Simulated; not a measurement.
# La2MgNbO6 (Fm-3m): single point

What energy and properties does La2MgNbO6 (Fm-3m) have at the given structure? Wanted for La2MgNbO6 (Fm-3m): a single point.

All numbers are computed with the Python package of the program. Level of theory: DFT PBEsol, plane waves, PAW.

### Step 1. Starting point

It takes space group Fm-3m (No. 225, cubic). The conventional cell has a = 8.039 Å, b = 8.039 Å, c = 8.039 Å, α = 90.00°, β = 90.00°, γ = 90.00°. Around La (site symmetry -43m) lie 12 O at 2.84 Å. Mg (site symmetry m-3m) has 6 O at 2.00 Å as nearest neighbours. Nb (site symmetry m-3m) is surrounded by 6 O at 2.02 Å. O (site symmetry 4mm) is surrounded by 1 Mg at 2.00 Å and 1 Nb at 2.02 Å and 4 La at 2.84 Å.

No structure file is read: the coordinates are typed or built in the script.

### Step 2. Script

The input, scf_la2mgnbo6.py:

```python
import warnings

import dft as az
import matplotlib.pyplot as plt
import numpy as np

MESH = (6, 6, 6)
FUNCTIONAL = 'pbesol'
SMEARING = 'gaussian'

warnings.simplefilter('ignore', az.DeckWarning)

cell = (
    az.Lattice.of((0.0, 4.019499, 4.019499), (4.019499, 0.0, 4.019499), (4.019499, 4.019499, 0.0))
    .atom('La', (0.25, 0.25, 0.25))
    .atom('La', (0.75, 0.75, 0.75))
    .atom('Mg', (0.0, 0.0, 0.0))
    .atom('Nb', (0.5, 0.5, 0.5))
    .atom('O', (0.750721, 0.249279, 0.249279))
    .atom('O', (0.249279, 0.750721, 0.750721))
    .atom('O', (0.249279, 0.750721, 0.249279))
    .atom('O', (0.750721, 0.249279, 0.750721))
    .atom('O', (0.249279, 0.249279, 0.750721))
    .atom('O', (0.750721, 0.750721, 0.249279))
)

model = (
    cell.calculation()
    .kpoints(mesh=MESH, center='gamma')
    .functional(FUNCTIONAL)
    .occupations(SMEARING, width=100 * az.meV)
    .band_table()
    .forces()
    .density_of_states(energy_step=0.05, method='smearing', broadening_width=0.2, projected=True)
)
planned = model.session().plan(threads=1)
facts = planned.describe()
print('plan:', facts['n_bands'], 'bands,', len(facts['kpoints_frac']), 'k-points, plane waves', facts['n_pw_range'], 'grid', facts['fft_dense'])
out = planned.execute()
r = out.report

n_atoms = len(r['lattice']['sites'])
print('F =', round(r['free_energy_ev'], 4), 'eV for', n_atoms, 'atoms')
print('E(sigma -> 0) =', round(r['energy_sigma0_ev'], 4), 'eV, TS =', round(r['entropy_ts_ev'], 5), 'eV')
print('closed by', r['closed_by'], 'after', r['n_iterations'], 'iterations')

fermi = r['fermi_energy_ev']
print('levels less the Fermi level (eV) at the first k-points (first spin channel where there are two)')
for k, levels in list(zip(r['kpoints_frac'], r['eigenvalues_ev']))[:6]:
    print('k = ({:.3f}, {:.3f}, {:.3f})'.format(*k))
    print('   ', ' '.join(f'{e - fermi:.3f}' for e in levels))

if out.unlabelled_reasons:
    print('not a label:', out.unlabelled_reasons)
else:
    print(out.training_frame().splitlines()[0], 'atoms in the frame')

dos = out.density_of_states()
energy = np.asarray(dos.energies_ev) - dos.fermi_ev
projected = out.projected_density_of_states()
fig, ax = plt.subplots(figsize=(5, 3.4))
for name in sorted({site.species for site in projected.sites}):
    curve = sum(np.sum(part.g_bin_mean_per_ev, axis=0) for site in projected.sites if site.species == name for shell in site.shells for part in shell.curves)
    ax.plot(energy, curve, label=name)
    window = (energy > -4) & (energy <= 0)
    print(f'{name}: {curve[window].sum() * (energy[1] - energy[0]):.3f} projected states in the 4 eV under E_F')
ax.set(xlim=(-8, 6), xlabel='E - E_F (eV)', ylabel='states/eV')
ax.legend()
fig.savefig('pdos.png', dpi=100)

eps, occ = np.array(r['eigenvalues_ev']), np.array(r['occupations'])
wk = np.tile(r['kweights'], len(eps) // len(r['kweights']))
print(f'sum of w f eps = {wk @ (eps * occ).sum(axis=1):.4f} eV, reported band energy {r["components"]["e_band"]:.4f} eV')
```

### Step 3. Running it

Run with:

```sh
> python scf_la2mgnbo6.py
```

The program printed:

```text
plan: 51 bands, 16 k-points, plane waves [2498, 2637] grid [40, 40, 40]
F = -22109.7748 eV for 10 atoms
E(sigma -> 0) = -22109.7573 eV, TS = 0.03501 eV
closed by deck_thresholds after 8 iterations
levels less the Fermi level (eV) at the first k-points (first spin channel where there are two)
k = (0.000, 0.000, 0.000)
    -74.543 -56.948 -41.511 -41.511 -41.511 -34.108 -34.002 -33.248 -33.248 -33.248 -20.318 -19.451 -19.451 -19.142 -19.142 -19.142 -18.053 -18.053 -18.053 -17.663 -17.663 -17.663 -7.945 -6.512 -6.512 -6.512 -6.356 -6.356 -5.954 -5.954 -5.954 -4.719 -4.719 -4.719 -3.657 -3.657 -3.657 -3.542 -3.542 -3.542 -0.224 -0.224 -0.155 -0.155 -0.155 0.748 0.748 0.748 0.804 0.895 0.968
k = (0.000, 0.000, 0.167)
    -74.543 -56.948 -41.511 -41.511 -41.511 -34.104 -34.009 -33.248 -33.248 -33.244 -20.348 -19.548 -19.548 -19.415 -19.127 -19.127 -17.953 -17.953 -17.771 -17.631 -17.631 -17.530 -7.773 -6.723 -6.649 -6.649 -6.516 -6.516 -6.179 -5.614 -5.614 -5.005 -5.005 -4.649 -4.086 -3.793 -3.793 -3.658 -3.658 -3.629 -0.119 -0.119 -0.025 0.185 0.185 0.727 0.748 0.748 0.844 0.886 0.961
k = (0.000, 0.000, 0.333)
    -74.543 -56.948 -41.511 -41.511 -41.511 -34.090 -34.029 -33.249 -33.249 -33.234 -20.361 -19.837 -19.693 -19.693 -19.128 -19.128 -17.758 -17.758 -17.579 -17.579 -17.357 -17.275 -7.534 -6.943 -6.943 -6.934 -6.539 -6.539 -6.523 -5.488 -5.488 -5.179 -5.179 -5.018 -4.454 -4.114 -4.114 -3.861 -3.817 -3.817 0.019 0.019 0.195 0.573 0.573 0.740 0.790 0.794 0.794 0.868 0.889
k = (0.000, 0.000, -0.500)
    -74.543 -56.948 -41.511 -41.511 -41.511 -34.070 -34.052 -33.249 -33.249 -33.229 -20.306 -20.070 -19.754 -19.754 -19.133 -19.133 -17.648 -17.648 -17.571 -17.571 -17.172 -17.158 -7.618 -7.054 -7.054 -6.961 -6.549 -6.549 -6.102 -5.904 -5.698 -5.698 -4.961 -4.961 -4.292 -4.292 -4.221 -4.111 -3.898 -3.898 0.091 0.091 0.287 0.614 0.614 0.747 0.801 0.809 0.831 0.831 0.871
k = (0.000, 0.167, 0.167)
    -74.543 -56.948 -41.511 -41.511 -41.511 -34.104 -34.010 -33.249 -33.249 -33.242 -20.390 -19.634 -19.441 -19.336 -19.336 -19.116 -17.927 -17.794 -17.794 -17.646 -17.646 -17.448 -7.761 -6.890 -6.831 -6.520 -6.520 -6.361 -5.986 -5.986 -5.497 -5.009 -4.896 -4.896 -4.069 -3.933 -3.933 -3.715 -3.715 -3.552 -0.175 0.096 0.164 0.164 0.198 0.730 0.730 0.742 0.847 0.920 0.971
k = (0.000, 0.167, 0.333)
    -74.543 -56.948 -41.511 -41.511 -41.511 -34.095 -34.024 -33.249 -33.247 -33.235 -20.459 -19.827 -19.609 -19.549 -19.298 -19.089 -17.828 -17.631 -17.584 -17.562 -17.448 -17.260 -7.651 -7.196 -6.969 -6.693 -6.489 -6.463 -6.248 -5.707 -5.459 -5.400 -5.025 -4.744 -4.672 -4.207 -4.204 -3.922 -3.855 -3.671 -0.060 0.234 0.281 0.497 0.606 0.712 0.757 0.771 0.832 0.901 0.906
10 atoms in the frame
La: 0.670 projected states in the 4 eV under E_F
Mg: 0.001 projected states in the 4 eV under E_F
Nb: 0.449 projected states in the 4 eV under E_F
O: 3.992 projected states in the 4 eV under E_F
sum of w f eps = -363.8163 eV, reported band energy -363.8163 eV
```

It took 11 s on 1 thread of Arm Neoverse V1, shared host; peak memory 0.55 GiB.

### Step 4. The run's own record

The report of the run holds:

```csv
item,value
SCF cycles in all,8
k-points solved,16
plane waves,2637
bands,51
valence electrons,81
free energy (eV),-22109.77484
Fermi level (eV),13.947
```

### Step 5. Density of states

From dos.tsv among the run's results, states per cell in windows of 2 eV from the Fermi level (on a coarse mesh the curve is spiky, and it ends where the bands solved end):

```csv
from,to,states
-10,-8,0.22
-8,-6,13.57
-6,-4,18.10
-4,-2,4.11
-2,0,1.05
0,2,20.95
```

### Step 6. Again, from the shell

The engine's input of that run, saved to a file, gives the whole log.

The input, input.yaml:

```yaml
crystal:
  lattice:
    - [0.0, 4.019499, 4.019499]
    - [4.019499, 0.0, 4.019499]
    - [4.019499, 4.019499, 0.0]
  atoms:
    - { symbol: La, position: [0.25, 0.25, 0.25] }
    - { symbol: La, position: [0.75, 0.75, 0.75] }
    - { symbol: Mg, position: [0.0, 0.0, 0.0] }
    - { symbol: Nb, position: [0.5, 0.5, 0.5] }
    - { symbol: O, position: [0.750721, 0.249279, 0.249279] }
    - { symbol: O, position: [0.249279, 0.750721, 0.750721] }
    - { symbol: O, position: [0.249279, 0.750721, 0.249279] }
    - { symbol: O, position: [0.750721, 0.249279, 0.750721] }
    - { symbol: O, position: [0.249279, 0.249279, 0.750721] }
    - { symbol: O, position: [0.750721, 0.750721, 0.249279] }
kpoints:
  mp_grid: { grid: [6, 6, 6], shift: [0.0, 0.0, 0.0] }
hamiltonian:
  xc: pbesol
scf:
  occupations: { method: gaussian, width: 0.1 }
output:
  dos: { de: 0.05, method: { smearing: { sigma: 0.2 } }, projected: true }
  forces: true
  eigenvalues: true
```

Run with:

```sh
> dft run input.yaml --threads 1 --pin off --max-ram 3072MiB --backend cpu --events-out ev --progress --plain --runs-dir out
```

The program printed:

```text
Warning: RAYON_NUM_THREADS=1 ignored (pool sized by the plan → 1); use --threads N
La: projections on atomic orbitals take those of the free atom [Kr 4d10] 4f0 5s2 5p6 5d1 6s2, of charge +0.00 (hamiltonian.pseudopotentials.projection_atoms); the dataset's partial waves leave at most 1.9e-5 of an orbital's norm unspanned inside its sphere
Engine: dft, aarch64-unknown-linux-gnu
Pseudopotentials: kind: paw
Pseudopotential: La, paw, valence charge 11, recommended cutoff 420 eV (normal), La.paw
Pseudopotential: Mg, paw, valence charge 10, recommended cutoff 420 eV (normal), Mg.paw
Pseudopotential: Nb, paw, valence charge 13, recommended cutoff 420 eV (normal), Nb.paw
Pseudopotential: O, paw, valence charge 6, recommended cutoff 420 eV (normal), O.paw
Functional definition: PBEsol
  exchange = pbesol_x
  correlation = pbesol_c
Crystal: 10 atoms, lattice volume = 129.881 Å³
Basis set: ecut = 420 eV, 2637 PW (Γ), exchange–correlation on 80×80×80 points (8 copies of the dense FFT grid, shifted against one another)
Bands: 51, of which v1, the nominal top of the filled ones, is band 41 counted from 1 (40 counted from 0)
Symmetry: 48 space group operations
Space group: Fm-3m (ITA 225), of the structure as read, at distance tolerance 5.1e-5 Å
k-points: 16 of 216
Non-local potential: La, projectors of the file, l = 0: 3, l = 1: 2, l = 2: 2, l = 3: 3
Non-local potential: Mg, projectors of the file, l = 0: 3, l = 1: 2, l = 2: 1
Non-local potential: Nb, projectors of the file, l = 0: 3, l = 1: 2, l = 2: 2, l = 3: 1
Non-local potential: O, projectors of the file, l = 0: 2, l = 1: 2, l = 2: 1
PAW form: soft (Blöchl's): semilocal exchange-correlation on the pseudo side does not see the compensation charge
PAW frozen core: La, regenerated for the run's functional, and the local potential with it (the file was generated under x = pbe(κ = 0.804, μ = 0.2195149727645171), c = pbe(β = 0.06672455060314922))
PAW frozen core: Mg, regenerated for the run's functional, and the local potential with it (the file was generated under x = pbe(κ = 0.804, μ = 0.2195149727645171), c = pbe(β = 0.06672455060314922))
PAW frozen core: Nb, regenerated for the run's functional, and the local potential with it (the file was generated under x = pbe(κ = 0.804, μ = 0.2195149727645171), c = pbe(β = 0.06672455060314922))
PAW frozen core: O, regenerated for the run's functional, and the local potential with it (the file was generated under x = pbe(κ = 0.804, μ = 0.2195149727645171), c = pbe(β = 0.06672455060314922))
PAW one-centre angular grid: La, 590 points (default); XC on 64 Gauss nodes
PAW one-centre angular grid: Mg, 110 points (default); XC on 64 Gauss nodes
PAW one-centre angular grid: Nb, 590 points (default); XC on 64 Gauss nodes
PAW one-centre angular grid: O, 110 points (default); XC on 64 Gauss nodes
Initial density: superposition of atomic densities (neutral atoms: chi_scale 0, normalization atom), corrected by the library's trained network
Initial wavefunctions: pseudopotential atomic-orbital guess
Functional: x = pbesol(κ = 0.804, μ = 0.12345679012345678), c = pbesol(β = 0.046)
SCF iter   1: F=—  HF=-22109.893549 eV  |F-HF|=—  |Δ(HF+E_count)|=         —  Δρ=2.08e-2  dr2=5.49e-1  ethr=1.77e-3  ⟨swp⟩=4.1  Hψ=2770  notcnv=0
preconditioner: auto → Kerker (q_TF=auto, 2.522 Å⁻¹)  [metal: Δε(μ)=0.046 eV  Ē_g=11.071 eV  σ=0.100 eV  W_gap=0.25  n_scr=26 (ndim 8)  ℏωp=25.4 eV  f_vac=0.000  D(μ)=6.63/eV (n_scr^D=58)]
SCF iter   2: F=—  HF=-22109.776931 eV  |F-HF|=—  |Δ(HF+E_count)|=   1.17e-1  Δρ=3.35e-3  dr2=1.45e-2  ethr=6.77e-4  ⟨swp⟩=2.4  Hψ=1439  notcnv=0  defer=3
SCF iter   3: F=—  HF=-22109.774790 eV  |F-HF|=—  |Δ(HF+E_count)|=   2.14e-3  Δρ=1.72e-3  dr2=2.41e-3  ethr=1.79e-5  ⟨swp⟩=2.0  Hψ=1302  notcnv=0  defer=3
SCF iter   4: F=—  HF=-22109.774817 eV  |F-HF|=—  |Δ(HF+E_count)|=   2.75e-5  Δρ=3.44e-4  dr2=1.41e-4  ethr=2.98e-6  ⟨swp⟩=2.1  Hψ=1211  notcnv=0  defer=4
SCF iter   5: F=—  HF=-22109.774838 eV  |F-HF|=—  |Δ(HF+E_count)|=   2.03e-5  Δρ=1.04e-4  dr2=2.77e-5  ethr=1.75e-7  ⟨swp⟩=2.4  Hψ=1431  notcnv=0  defer=3
SCF iter   6: F=—  HF=-22109.774839 eV  |F-HF|=—  |Δ(HF+E_count)|=   1.70e-6  Δρ=2.85e-5  dr2=2.75e-6  ethr=3.42e-8  ⟨swp⟩=2.1  Hψ=1234  notcnv=0  defer=14
SCF iter   7: F=—  HF=-22109.774839 eV  |F-HF|=—  |Δ(HF+E_count)|=   5.67e-7  Δρ=1.11e-5  dr2=2.77e-7  ethr=3.40e-9  ⟨swp⟩=2.0  Hψ=1452  notcnv=0  defer=14
SCF iter   8: F=-22109.774839 eV  HF=-22109.774839 eV  |F-HF|=1.97e-8  |Δ(HF+E_count)|=   8.72e-8  Δρ=3.36e-6  dr2=3.15e-8  ethr=1.23e-10  ⟨swp⟩=10.1  Hψ=3667  notcnv=0
SCF 1 converged in 8 iterations: F = -22109.774839 eV  dr2 = 3.15e-8
SCF converged after 8 iterations
Free energy (F): -22109.774839 eV
Harris-Foulkes:  -22109.774839 eV  (|F-HF|=1.97e-8)
Internal energy: -22109.739832 eV  (E = F + TS)
E sigma→0 (E₀):  -22109.757335 eV
Entropy (-TS):   -0.035007 eV (-3.501 meV/atom)
Fermi energy:    13.947155 eV
--- Per-component energies (eV) ---
  E_band       = -363.816278
  E_kinetic    = 1898.016719
  E_local      = -4797.617580  (includes V_loc(G=0)·N_el)
  E_nonlocal   = 702.207169
  E_hartree    = 1709.967408
  E_xc         = -918.129140
  E_vxc        = -1106.843832  (∫ρ·V_xc dr)
  E_paw        = -14871.076663  (= ΣΔE_a)
  E_vpaw       = -479.519766  (= ΣTr[D̂ρ^β])
  E_aug_tail   = 0.014363  (compensation charges beyond the density's cutoff)
  E_ewald      = -5833.920425
  E_core_change = 0.798318  (= ΣΔE_core)
  E_smearing   = -0.035007  (= −TS)
  E_closure    = -0.000000  (closes the sum)
  Σ components = -22109.774839   (vs F -22109.774839, Δ=0.00e0)
--- Forces (eV/Å), atoms counted from 1 ---
  atom   1  La     0.00000000     0.00000000     0.00000000
  atom   2  La    -0.00000000    -0.00000000     0.00000000
  atom   3  Mg     0.00000000    -0.00000000     0.00000000
  atom   4  Nb     0.00000000    -0.00000000    -0.00000000
  atom   5  O      0.58171886     0.00000000     0.00000000
  atom   6  O     -0.58171886    -0.00000000    -0.00000000
  atom   7  O     -0.00000000     0.58171886    -0.00000000
  atom   8  O      0.00000000    -0.58171886     0.00000000
  atom   9  O      0.00000000     0.00000000     0.58171886
  atom  10  O      0.00000000    -0.00000000    -0.58171886
  max |Σ_I F_I| component: 5.55e-16 eV/Å
--- Band table (eV; the first three rows and the last of 16) ---
  k-point 0: bands = ["-60.5962", "-43.0008", "-27.5637", "-27.5637", "-27.5637", "-20.1609", "-20.0548", "-19.3011", "-19.3011", "-19.3011", "-6.3704", "-5.5039", "-5.5039", "-5.1945", "-5.1945", "-5.1945", "-4.1060", "-4.1060", "-4.1060", "-3.7158", "-3.7158", "-3.7158", "6.0024", "7.4349", "7.4349", "7.4349", "7.5909", "7.5909", "7.9928", "7.9928", "7.9928", "9.2280", "9.2280", "9.2280", "10.2900", "10.2900", "10.2900", "10.4051", "10.4051", "10.4051", "13.7228", "13.7228", "13.7918", "13.7918", "13.7918", "14.6953", "14.6953", "14.6953", "14.7513", "14.8425", "14.9147"]
  k-point 1: bands = ["-60.5962", "-43.0008", "-27.5637", "-27.5637", "-27.5637", "-20.1571", "-20.0616", "-19.3012", "-19.3012", "-19.2964", "-6.4006", "-5.6004", "-5.6004", "-5.4676", "-5.1801", "-5.1801", "-4.0055", "-4.0055", "-3.8241", "-3.6843", "-3.6843", "-3.5833", "6.1744", "7.2244", "7.2981", "7.2981", "7.4313", "7.4313", "7.7686", "8.3329", "8.3329", "8.9421", "8.9421", "9.2981", "9.8611", "10.1541", "10.1541", "10.2896", "10.2896", "10.3177", "13.8286", "13.8286", "13.9219", "14.1317", "14.1317", "14.6740", "14.6951", "14.6951", "14.7908", "14.8333", "14.9079"]
  k-point 2: bands = ["-60.5962", "-43.0008", "-27.5638", "-27.5637", "-27.5637", "-20.1427", "-20.0823", "-19.3014", "-19.3014", "-19.2866", "-6.4136", "-5.8897", "-5.7461", "-5.7461", "-5.1804", "-5.1804", "-3.8106", "-3.8106", "-3.6320", "-3.6320", "-3.4101", "-3.3276", "6.4136", "7.0037", "7.0037", "7.0135", "7.4085", "7.4085", "7.4246", "8.4590", "8.4590", "8.7683", "8.7683", "8.9287", "9.4930", "9.8335", "9.8335", "10.0866", "10.1300", "10.1300", "13.9661", "13.9661", "14.1417", "14.5197", "14.5197", "14.6874", "14.7376", "14.7411", "14.7411", "14.8154", "14.8357"]
  k-point 15: bands = ["-60.5962", "-43.0008", "-27.5638", "-27.5637", "-27.5637", "-20.1305", "-20.1015", "-19.3024", "-19.2948", "-19.2808", "-6.6641", "-6.2709", "-5.6309", "-5.5822", "-5.3507", "-5.3065", "-3.6301", "-3.5884", "-3.5363", "-3.3552", "-3.2290", "-3.0911", "5.9633", "6.3984", "6.9757", "7.0108", "7.5385", "7.7320", "7.8090", "7.9860", "8.3610", "8.4465", "8.7550", "8.9275", "9.0400", "9.1809", "9.6010", "9.6339", "9.6617", "10.1787", "13.9958", "14.4512", "14.5216", "14.5398", "14.6047", "14.6921", "14.7249", "14.7629", "14.8125", "14.8219", "14.8493"]
```

It took 9.9 s on 1 thread of Arm Neoverse V1, shared host; peak memory 0.44 GiB.

Script and command line differ by 0.000 meV in the energy.

### Step 7. Outcome

| quantity | value |
| --- | --- |
| free energy | -22109.7748 eV (-2210.9775 eV/atom) |
| gap on the mesh | none |
| largest force | 0.582 eV/Å |

**Reading.** The mesh shows no gap. Forces reach 0.58 eV/Å, so the atoms aren't at rest. Caveats:
- Absolute energies stand on the zero of these potentials, so only differences at equal settings mean something. A total without «per atom» is that of the cell as typed.
- The cell holds an odd number of electrons and is run without spin, so a magnetic state may lie lower.
- For a metal this k-point mesh is coarse: forces and stresses can move by several per cent on a finer one, and energies by some meV an atom.
- Projections exist only for the shells that the potentials hold, some of them semicore, and samples at single energies can miss narrow peaks.
- The structure comes from a database of computed cells and needn't be a stable or known phase.
- Gaps and levels are Kohn-Sham values on a finite set of k-points, without spin-orbit coupling.
- The computed bands are complete only to about 0.9 eV above the Fermi level; beyond that the density of states is undercounted.
